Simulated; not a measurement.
# NH on Ta (100), part 3 of 3

This session takes Ta and sets out to find where and how strongly NH adsorbs.

DFT PBEsol, scalar-relativistic, plane waves, PAW. Earlier steps stand in the parts before.

## (6) Start: NH, hollow over Ta

File input.yaml:

```yaml
crystal:
  lattice:
    - [2.9525883348, 0.0, 0.0]
    - [0.0, 2.9525883348, 0.0]
    - [0.0, 0.0, 26.2633857008]
  atoms:
    - { symbol: Ta, position: [0.5, 0.5, 0.3236444873] }
    - { symbol: Ta, position: [0.0, 0.0, 0.4031390071] }
    - { symbol: Ta, position: [0.5, 0.5, 0.4872735658] }
    - { symbol: Ta, position: [0.0, 0.0, 0.5635568726] }
    - { symbol: "N", position: [0.5, 0.5, 0.6100093755] }
    - { symbol: H, position: [0.4375899354, 0.5263307625, 0.6480851975] }
basis:
  ecutwfc: 420
kpoints:
  mp_grid: { grid: [10, 10, 1] }
hamiltonian:
  xc: pbesol
scf:
  occupations: { method: gaussian, width: 0.1 }
output:
  forces: true
  eigenvalues: true
  write_density: true
  write_potential: true
  elf: true
  volumetric_format: npy
relax:
  adjacent_minimum: "off"
  f_tol: 0.03
  max_steps: 70
  constraints: [{ sites: [0, 1] }]
efield:
  axis: 3
  dipole_correction: true
  ramp_width: 0.04
```

Run with:

```sh
> dft run input.yaml --threads 2 --pin off --max-ram 5120MiB --backend cpu --events-out ev --progress --plain --runs-dir out
```

Standard output:

```text
[... 79 lines left out ...]
SCF 5 converged in 5 iterations: F = -39619.299441 eV  dr2 = 1.46e-8
relax step   5: F+E_penalty+E_count = -39619.29944126 eV  Δ(F+E_penalty+E_count) = -1.243e-4 eV  max|allowed force component| = 1.409e-2 eV/Å  Δτ_max = 0.0049 Å  (5 SCF iters, accepted)
WARN: The input density's exchange-correlation potential varies sharply where the density is thin. Do not read a vacuum level from v_tot or v_xc, or from such a field of the output density. On a cell that repeats whose density bears no net charge and no dipole along the vacuum's axis use v_es (v_loc + v_h of the components); under efield.dipole_correction with no amplitude use v_es + v_field, which holds any external_charges[].barrier, or the levels of the report's work_function block, which leave it out; under a non-zero efield.amplitude the vacuum is tilted and has no level; on a cell that repeats and bears such a dipole with no correction it is tilted too, and efield.dipole_correction with no amplitude gives each side of its ramp a level where efield: is served; in a cell that repeats whose density bears a net charge (total_charge, or a fill off its count) it is curved and has none; of a slab under crystal.periodic whose density bears no net charge use v_es, which has a level on each side, short of where the two are joined; of another it falls or rises all the way out and has none; of a slab beside external_charges read slab_vacuum_level instead, which it has where they leave it neutral. The grid or the basis barely resolves most such structure, and the values can differ between equally converged runs; as a rule a tighter scf.convergence.dr2_threshold does not remove it. Where the density itself ripples (under the LDA too) a higher basis.ecutwfc lessens it. The files hold the spikes' plane waves up to the density's cutoff. Files: v_tot and the like, and their columns of v_z.tsv (output.write_potential); v_xc and the like, and their columns of v_comp_z.tsv (output.write_potential_components); where files of the output density stand in their place, no point of their own thin density is over the threshold below, and this is of outcome.potential() and, of a run that writes arrays (npy), the arrays of these names. Measured: with its Gaussian average of σ = 0.25 Å subtracted twice, the exchange-correlation potential is over 0.1 eV at 21 of the grid points where the equally averaged density (valence and model cores) is under 1e-3 e/Å³, and 0.164 eV at the most among them, at an averaged density of 5.1e-7 e/Å³. See output.write_potential in the manual, Limitations
SCF converged after 5 iterations
Free energy (F): -39619.299441 eV
Harris-Foulkes:  -39619.299441 eV  (|F-HF|=1.47e-8)
Internal energy: -39619.284224 eV  (E = F + TS)
E sigma→0 (E₀):  -39619.291832 eV
Entropy (-TS):   -0.015218 eV (-2.536 meV/atom)
Fermi energy:    4.373612 eV
Dipole field:    D = 0.095278 V/Å  (p = 0.120555 e·Å, saw-weighted, corrected)
Work function:   Φ+ = 2.1072 eV   Φ− = 4.6095 eV
Levels:          The Fermi level and band energies are counted from a zero that moves with the ramp; work functions are not
--- Per-component energies (eV) ---
  E_band       = -1224.960438
  E_kinetic    = 1599.222919
  E_local      = -66657.552591  (includes V_loc(G=0)·N_el)
  E_nonlocal   = 114.260429
  E_hartree    = 32544.969285
  E_xc         = -931.208381
  E_vxc        = -896.052860  (∫ρ·V_xc dr)
  E_paw        = -33211.470334  (= ΣΔE_a)
  E_vpaw       = -478.155082  (= ΣTr[D̂ρ^β])
  E_aug_tail   = -0.000544  (compensation charges beyond the density's cutoff)
  E_efield     = 0.005743  (sawtooth field / dipole correction)
  E_vefield    = 3.379208  (∫n·V_field dr)
  E_ewald      = 26921.606566
  E_core_change = 0.882685  (= ΣΔE_core)
  E_smearing   = -0.015218  (= −TS)
  E_closure    = -0.000000  (closes the sum)
  Σ components = -39619.299441   (vs F -39619.299441, Δ=0.00e0)
--- Forces (eV/Å), atoms counted from 1 ---
  atom   1  Ta     0.00955836    -0.00404743     0.36021850
  atom   2  Ta    -0.00690651     0.00286669    -0.35869918
  atom   3  Ta    -0.00885914     0.00386326    -0.00576029
  atom   4  Ta     0.01409285    -0.00626601     0.00238544
  atom   5  N     -0.01125580     0.00496460    -0.00933767
  atom   6  H      0.00338720    -0.00138783     0.01119992
  max |Σ_I F_I| component: 1.70e-5 eV/Å
--- Band table (eV; the first three rows and the last of 52) ---
  k-point 0: bands = ["-63.8994", "-63.6023", "-63.3051", "-63.2146", "-30.5117", "-30.3159", "-30.1591", "-30.1590", "-29.8825", "-29.8033", "-29.8033", "-29.5316", "-29.5315", "-29.4909", "-29.3655", "-29.3653", "-13.1522", "-4.8181", "-3.0747", "-1.3087", "-0.1714", "0.9644", "0.9663", "1.0534", "1.4749", "2.6601", "3.3560", "3.8825", "3.9470", "5.2089", "5.2109", "5.2710", "5.4526", "6.3616", "6.3637"]
[... 3 lines left out ...]
--- Relaxed structure (5 steps of the walk, 5 accepted, 0 SCFs on fresh bases) ---
  F+E_penalty+E_count = -39619.29944126 eV   max|allowed force component| = 1.409e-2 eV/Å
  atoms:
    - { symbol: Ta, position: [0.5, 0.5, 0.3236444873] }
    - { symbol: Ta, position: [0.0, 0.0, 0.40313900709999995] }
    - { symbol: Ta, position: [0.4952735190848085, 0.5020025799733939, 0.48572470827369313] }
    - { symbol: Ta, position: [-0.012356966866046887, 0.0052778267794475996, 0.5711099310197163] }
    - { symbol: N, position: [0.488507952490518, 0.5049002550532536, 0.6012464145067102] }
    - { symbol: H, position: [0.48589789705956454, 0.5060111234182013, 0.6410502069382241] }
```

Run time: 49 s. Hardware: 2 threads of Intel Xeon 6975P-C (Granite Rapids), shared host; peak memory 0.69 GiB.

Over 5 steps the energy fell by 0.940 eV, and no atom moved more than 0.24 Å.

This gives work function 2.11 eV (top face), 4.61 eV (bottom face); dipole along +c 0.121 e·Å per cell.

Plane-averaged electrostatic potential energy of an electron across the slab, counted from the Fermi level:

z (Å), V (eV) and a bar:
```
     2.63       4.61 ##############################
     2.92       4.61 ##############################
     3.50       4.61 ##############################
     3.79       4.61 ##############################
     4.38       4.61 ##############################
     4.67       4.60 ##############################
     4.96       4.59 ##############################
     5.54       4.54 ##############################
     5.84       4.46 ##############################
     6.42       4.04 #############################
     6.71       3.51 #############################
     7.00       2.52 ###########################
     7.59      -2.78 ####################
     7.88      -8.22 #############
     8.46     -17.52 #
     8.75     -15.25 ####
     9.34      -4.66 ##################
     9.63      -3.67 ###################
     9.92      -7.32 ##############
    10.51     -17.22 #
    10.80     -15.94 ###
    11.38      -4.98 #################
    11.67      -2.60 ####################
    11.96      -4.95 #################
    12.55     -15.81 ###
    12.84     -17.05 #
    13.42      -6.75 ###############
    13.72      -2.51 #####################
    14.01      -2.39 #####################
    14.59     -12.96 #######
    14.88     -18.02 
    15.47     -17.61 #
    15.76     -14.33 #####
    16.05      -8.51 #############
    16.63      -1.13 ######################
    16.93      -1.24 ######################
    17.51       1.40 ##########################
    17.80       1.74 ##########################
    18.38       2.00 ###########################
    18.68       2.04 ###########################
    18.97       2.07 ###########################
    19.55       2.09 ###########################
    19.84       2.10 ###########################
    20.43       2.10 ###########################
    20.72       2.11 ###########################
    21.01       2.11 ###########################
    21.59       2.11 ###########################
    21.89       2.11 ###########################
    22.47       2.11 ###########################
    22.76       2.11 ###########################
```

Density in a lattice plane of the grid's cell (edges 2.95 and 26.26 Å, at 0.500 of the third edge), which holds Ta and N and H.

Values in e/Å³, 12 rows by 6 columns:
```
0.00 0.00 0.00 0.00 0.00 0.00
0.00 0.00 0.00 0.00 0.00 0.00
0.00 0.00 0.00 0.00 0.00 0.00
0.01 0.02 0.07 0.11 0.06 0.02
0.26 0.43 1.30 2.15 1.11 0.38
0.26 0.58 3.31 4.51 3.11 0.52
0.29 0.24 0.19 0.18 0.19 0.24
0.30 0.69 3.72 4.32 3.72 0.69
0.02 0.02 0.02 0.02 0.02 0.02
0.00 0.00 0.00 0.00 0.00 0.00
0.00 0.00 0.00 0.00 0.00 0.00
0.00 0.00 0.00 0.00 0.00 0.00
```
Columns run along the first of these edges and rows up along the second, over one cell in 6 and 12 even steps from the bottom left corner. Atoms in the plane (fractional): Ta at (0.50, 0.32), Ta at (0.50, 0.49), N at (0.49, 0.60), H at (0.49, 0.64).

ELF in the same plane.

Ten even steps from '0' (0.00) to '9' (0.99):
```
000000
000000
000000
000000
000000
000000
029981
167185
542124
327572
742324
334443
634643
326762
321112
000000
000000
000000
000000
000000
```
Columns run along the first of these edges and rows up along the second, over one cell in 6 and 20 even steps from the bottom left corner. Atoms in the plane (fractional): Ta at (0.50, 0.32), Ta at (0.50, 0.49), N at (0.49, 0.60), H at (0.49, 0.64).

Both are smooth fields of the valence electrons: close to the nuclei they are not physical.

Outside the cores ELF peaks at 0.99 at H; 0.85 beside N, off the lines to its neighbours, 0.7 Å from N; 0.75 between the atoms, 1.8 Å from Ta.

## (7) NH: energies by site

The adsorption energy counts from the clean slab and the free NH (-390.240 eV, from a separate run in a box, with its spin free); negative means bound. Places are fractions of a and b; there is one adsorbate per 8.7 Å². Heights count from the highest slab atom, and bonded means within 1.25 times the sum of covalent radii.

```csv
start,ends at,E_ads (eV),height (Å),shortest contact (Å),"Δφ, top (eV)",Δ dipole (e·Å),in one piece
"top (Ta) at (0.00, 0.00)","(0.50, 0.00), 2 bonded",-6.03,1.33,N–Ta 1.99,-1.89,+0.089,yes
"bridge (Ta-Ta) at (0.00, 0.50)","(0.99, 0.50), 2 bonded",-6.03,1.33,N–Ta 1.99,-1.89,+0.089,yes
"hollow over Ta at (0.50, 0.50)","(0.49, 0.50), 4 bonded",-6.95,0.79,N–Ta 2.23,-2.42,+0.116,yes
```

## (8) Summary of results

What follows sums up all 3 parts.

```
      quantity                                                                 value
NH: lowest end  E_ads -6.95 eV, from the hollow over Ta start, 4 bonded, 0.79 Å high
```

In words: The strongest binding of NH is 6.95 eV, a strong chemical bond; the ends span 0.92 eV. It lowers the work function by 2.42 eV, as a dipole layer with its positive end outwards does. Spin-orbit coupling is left out for Ta.
